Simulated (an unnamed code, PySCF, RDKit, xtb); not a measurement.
# Which structure has the formula CH2FI?, part 2 of 2

Given the formula CH2FI and nothing else, which arrangement of the atoms is the most stable in the gas at 1000 K, and what are its properties?

xtb, the unnamed code and PySCF; isolated molecules. The steps go on from the part before.

## (13) Electronic excitations (TD-PBE0/def2-SVPD)

An in-house driver calls PySCF's response routines at TD-PBE0/def2-SVPD; it has no typed input.

Log:

```text
coarse grid: 23456 points
cycle   1  E = -434.7937819511  dE = -2.957e+01  |g| = 3.073e+00  |ddm| = 9.342e+00
cycle   2  E = -430.9496143712  dE =  3.844e+00  |g| = 3.638e+00  |ddm| = 1.784e+01
cycle   3  E = -435.8363126008  dE = -4.887e+00  |g| = 1.521e+00  |ddm| = 1.651e+01
cycle   4  E = -436.5648600255  dE = -7.285e-01  |g| = 4.619e-01  |ddm| = 1.987e+00
cycle   5  E = -436.5953423887  dE = -3.048e-02  |g| = 2.705e-01  |ddm| = 7.312e-01
cycle   6  E = -436.6087354175  dE = -1.339e-02  |g| = 9.607e-02  |ddm| = 2.499e-01
cycle   7  E = -436.6106857410  dE = -1.950e-03  |g| = 1.535e-02  |ddm| = 9.931e-02
cycle   8  E = -436.6107742665  dE = -8.853e-05  |g| = 4.086e-03  |ddm| = 2.860e-02
cycle   9  E = -436.6107796237  dE = -5.357e-06  |g| = 6.376e-04  |ddm| = 6.227e-03
final grid: 47600 points
cycle  10  E = -436.6107895207  dE = -2.493e-08  |g| = 6.166e-04  |ddm| = 1.802e-03
cycle  11  E = -436.6107894682  dE =  5.255e-08  |g| = 7.656e-04  |ddm| = 1.490e-03
cycle  12  E = -436.6107896285  dE = -1.603e-07  |g| = 1.076e-04  |ddm| = 8.749e-04
cycle  13  E = -436.6107896323  dE = -3.843e-09  |g| = 6.845e-06  |ddm| = 1.382e-04
cycle  14  E = -436.6107896323  dE = -5.116e-12  |g| = 3.292e-06  |ddm| = 7.726e-06
converged SCF energy = -436.6107896323

Static polarisability (au): isotropic 50.404, principal 43.669 45.002 62.540

Singlet excitations
state   eV       nm        f      main configurations
  1   4.7988    258.4   0.00000   H->L 0.99
  2   4.9930    248.3   0.00043   H-1->L 0.99
  3   7.0234    176.5   0.10688   H->L+1 0.99
  4   7.2011    172.2   0.11109   H-1->L+1 0.97
  5   7.4336    166.8   0.10752   H-2->L 0.52, H-1->L+2 0.38
  6   7.4618    166.2   0.00547   H->L+2 0.91
  7   7.7491    160.0   0.03855   H->L+3 0.88, H-1->L+2 0.10
  8   7.7885    159.2   0.02629   H->L+4 0.92

Triplet excitations (Tamm-Dancoff, eV): 4.1616 4.3188 5.7302
```

The roots found:

```
excited state  energy (eV)  strength
            1        4.799    0.0000
            2        4.993    0.0004
            3        7.023    0.1069
            4        7.201    0.1111
            5        7.434    0.1075
            6        7.462    0.0055
            7        7.749    0.0386
            8        7.788    0.0263
```

## (14) The cation at the same geometry (PBE0/def2-TZVPD)

The input, input.yaml:

```yaml
crystal:
  periodic: [false, false, false]
  atoms:
    - {symbol: C, position_ang: [0.115390, -0.669889, 1.309199]}
    - {symbol: F, position_ang: [-0.904707, -1.566181, 1.432160]}
    - {symbol: I, position_ang: [1.745560, -1.508033, 0.153663]}
    - {symbol: H, position_ang: [0.519272, -0.435838, 2.289390]}
    - {symbol: H, position_ang: [-0.228472, 0.206552, 0.768564]}
basis:
  gaussian: {orbitals: def2-TZVPD}
hamiltonian: {xc: pbe0}
total_charge: 1
magnetization: {spin_polarized: true, initial_magnetization: 1}
```

Run with:

```bash
$ dft run input.yaml --threads 2 --pin off --max-ram 4350MiB --events-out events.jsonl --progress --plain --runs-dir runs
```

Log:

```text
Warning: RAYON_NUM_THREADS=2 ignored (pool sized by the plan → 2); use --threads N
[... 2 set-up lines as earlier in the session ...]
  parameter a = 0.25
  parameter kappa = 0.804
  parameter beta = 0.06672455060314922
  exchange = (1 - a)*pbe_x(kappa = kappa, mu = beta*pi^2/3) + a*exact_x
  correlation = pbe_c(beta = beta)
932 factors; their error is unknown
mean field evaluation 1: about -11861.0404 eV, gradient 5.8e1 eV
mean field evaluation 2: about -11715.9338 eV, gradient 1.7e2 eV
mean field evaluation 4: about -11873.6696 eV, gradient 2.0e1 eV
mean field evaluation 8: about -11875.1103 eV, gradient 1.5e-1 eV
mean field evaluation 16: about -11875.3453 eV, gradient 9.5e-4 eV
mean field evaluation 32: about -11875.3453 eV, gradient 6.2e-6 eV
mean field -11875.34533723 eV, -436.4108917450 hartree, gradient 6.2e-6 eV, S^2 0.754459; 1 other end points of the search recorded, 0 dependent functions left out
reference -11875.34536703 eV, -436.4108928402 hartree; 21, 20 occupied and 133, 134 virtual orbitals, 932 factors
Total energy: -11875.34536703 eV, -436.4108928402 hartree
```

Wall time 6.9 s (2 threads of Intel Xeon Platinum 8488C (Sapphire Rapids), shared host); peak memory 0.54 GiB.

Difference from the parent: 9.98 eV.

## (15) The anion at the same geometry (PBE0/def2-TZVPD)

The input, input.yaml:

```yaml
crystal:
  periodic: [false, false, false]
  atoms:
    - symbol: C
      position_ang: [0.115390, -0.669889, 1.309199]
    - symbol: F
      position_ang: [-0.904707, -1.566181, 1.432160]
    - symbol: I
      position_ang: [1.745560, -1.508033, 0.153663]
    - symbol: H
      position_ang: [0.519272, -0.435838, 2.289390]
    - symbol: H
      position_ang: [-0.228472, 0.206552, 0.768564]
basis:
  gaussian: {orbitals: def2-TZVPD}
total_charge: -1
magnetization: {spin_polarized: true, initial_magnetization: 1}
hamiltonian: {xc: pbe0}
scf: {lower_state_search: "off"}
```

Run with:

```bash
$ dft run input.yaml --threads 2 --pin off --max-ram 4350MiB --events-out events.jsonl --progress --plain --runs-dir runs
```

Log, shortened:

```text
Warning: RAYON_NUM_THREADS=2 ignored (pool sized by the plan → 2); use --threads N
[... 2 set-up lines as earlier in the session ...]
[...]
932 factors; their error is unknown
[...]
mean field -11885.07146845 eV, -436.7683204746 hartree, gradient 4.3e-6 eV, S^2 0.752615; 0 other end points of the search recorded, 0 dependent functions left out
reference -11885.07150088 eV, -436.7683216664 hartree; 22, 21 occupied and 132, 133 virtual orbitals, 932 factors
Total energy: -11885.07150088 eV, -436.7683216664 hartree
Checks for a lower state left out: stability, starts, cluster_reference, orbital_swaps, neighbouring_geometries, increment
```

It took 2.5 s on 2 threads of Intel Xeon Platinum 8488C (Sapphire Rapids), shared host.

Parent less the species with the added electron: -0.25 eV. The extra electron isn't bound at this geometry, so the number measures the basis, not the molecule.

## (16) The triplet at the same geometry (PBE0/def2-TZVPD)

The input, input.yaml:

```yaml
crystal:
  periodic: [false, false, false]
  atoms:
    - {symbol: C, position_ang: [0.115390, -0.669889, 1.309199]}
    - {symbol: F, position_ang: [-0.904707, -1.566181, 1.432160]}
    - {symbol: I, position_ang: [1.745560, -1.508033, 0.153663]}
    - {symbol: H, position_ang: [0.519272, -0.435838, 2.289390]}
    - {symbol: H, position_ang: [-0.228472, 0.206552, 0.768564]}
basis:
  gaussian:
    orbitals: def2-TZVPD
magnetization:
  spin_polarized: true
  initial_magnetization: 2
hamiltonian:
  xc: pbe0
```

Run with:

```bash
$ dft run input.yaml --threads 2 --pin off --max-ram 4350MiB --events-out events.jsonl --progress --plain --runs-dir runs
```

Log, shortened:

```text
Warning: RAYON_NUM_THREADS=2 ignored (pool sized by the plan → 2); use --threads N
[... 7 set-up lines as earlier in the session ...]
932 factors; their error is unknown
mean field evaluation 1: about -11877.0051 eV, gradient 2.8e1 eV
mean field evaluation 2: about -11863.5594 eV, gradient 5.6e1 eV
mean field evaluation 4: about -11880.7198 eV, gradient 4.5e0 eV
mean field evaluation 8: about -11880.8308 eV, gradient 1.2e-1 eV
mean field evaluation 16: about -11881.0729 eV, gradient 5.3e-4 eV
mean field evaluation 32: about -11880.8874 eV, gradient 4.1e0 eV
mean field -11881.07286586 eV, -436.6213745398 hartree, gradient 5.6e-6 eV, S^2 2.006118; 2 other end points of the search recorded, 0 dependent functions left out
reference -11881.07292338 eV, -436.6213766537 hartree; 22, 20 occupied and 132, 134 virtual orbitals, 932 factors
Total energy: -11881.07292338 eV, -436.6213766537 hartree
```

It took 7.2 s on 2 threads of Intel Xeon Platinum 8488C (Sapphire Rapids), shared host; peak memory 0.54 GiB.

It lies 4.25 eV above the singlet.

## (17) Stability of the closed-shell solution (PBE0/def2-SVP)

The input, mol.xyz:

```xyz
5

C      0.115390    -0.669889     1.309199
F     -0.904707    -1.566181     1.432160
I      1.745560    -1.508033     0.153663
H      0.519272    -0.435838     2.289390
H     -0.228472     0.206552     0.768564
```

The input, calc.py:

```python
from pyscf import gto, dft

mol = gto.Mole()
mol.atom = 'mol.xyz'
mol.spin = 0
mol.basis = 'def2-svp'
mol.charge = 0
mol.max_memory = 3100
mol.verbose = 3
mol.ecp = {'I': 'def2-svp'}
mol.build()

mf = dft.RKS(mol, xc='pbe0')
mf = mf.density_fit(auxbasis='def2-universal-jkfit')
mf.max_cycle = 100
mf.grids.level = 3
mf.kernel()
if not mf.converged:
    mf = mf.newton().run(mf.mo_coeff, mf.mo_occ)

e_tot = mf.e_tot
print(f'total energy: {e_tot:.8f} hartree')
mo_i, mo_e, stable_i, stable_e = mf.stability(internal=True, external=True, return_status=True)
print('stable: internal', stable_i, 'external', stable_e)
```

Run with:

```bash
$ OMP_NUM_THREADS=2 python calc.py
```

Log:

```text
converged SCF energy = -436.59532824346
total energy: -436.59532824 hartree
<class 'pyscf.df.df_jk.DFRKS'> wavefunction is stable in the internal stability analysis
<class 'pyscf.df.df_jk.DFRKS'> wavefunction is stable in the real -> complex stability analysis
<class 'pyscf.df.df_jk.DFRKS'> wavefunction is stable in the RHF/RKS -> UHF/UKS stability analysis
stable: internal True external True
```

## (18) Results

This closing draws on all 2 parts.

| quantity | value |
| --- | --- |
| lowest structure found | FCI, singlet, Cs |
| funnel | 7 starts, 4 minima at GFN2-xTB, 7 screening runs, 3 relaxed, 1 ranked |
| harmonic wavenumbers, lowest and highest (B3LYP-D4/def2-TZVP) | 264 and 3181 cm⁻¹ |
| rotational constants, same geometry | 1.293, 0.09402, 0.08918 cm⁻¹ |
| dipole moment (PBE0/def2-TZVPD) | 1.62 D |
| HOMO energy (PBE0/def2-TZVPD) | -7.62 eV |
| LUMO energy (PBE0/def2-TZVPD) | -1.32 eV |
| HOMO–LUMO gap (PBE0/def2-TZVPD) | 6.30 eV |
| lowest excitation (TD-PBE0/def2-SVPD) | 4.80 eV (f = 0.000) |
| strongest of the states computed, same level | 7.20 eV (f = 0.111) |
| lowest triplet excitation, same level, Tamm-Dancoff | 4.16 eV |
| vertical ionisation energy | 9.98 eV |
| vertical electron affinity | -0.25 eV (unbound: the value depends on the basis) |
| vertical triplet less singlet | +4.25 eV |

**Reading.** `FCI` comes out lowest. Only this structure reached the final ranking, so no rival was compared at the last level. Spin-orbit coupling, which matters for elements this heavy, is left out. Measured dipole moment: 1.599 D (NIST CCCBDB Release 22 (SRD 101), experimental dipoles); the calculated dipole moment, 1.62 D, differs by +0.02 D. Lowest found is not proven lowest: the search is finite, and each finalist counts with one conformer.
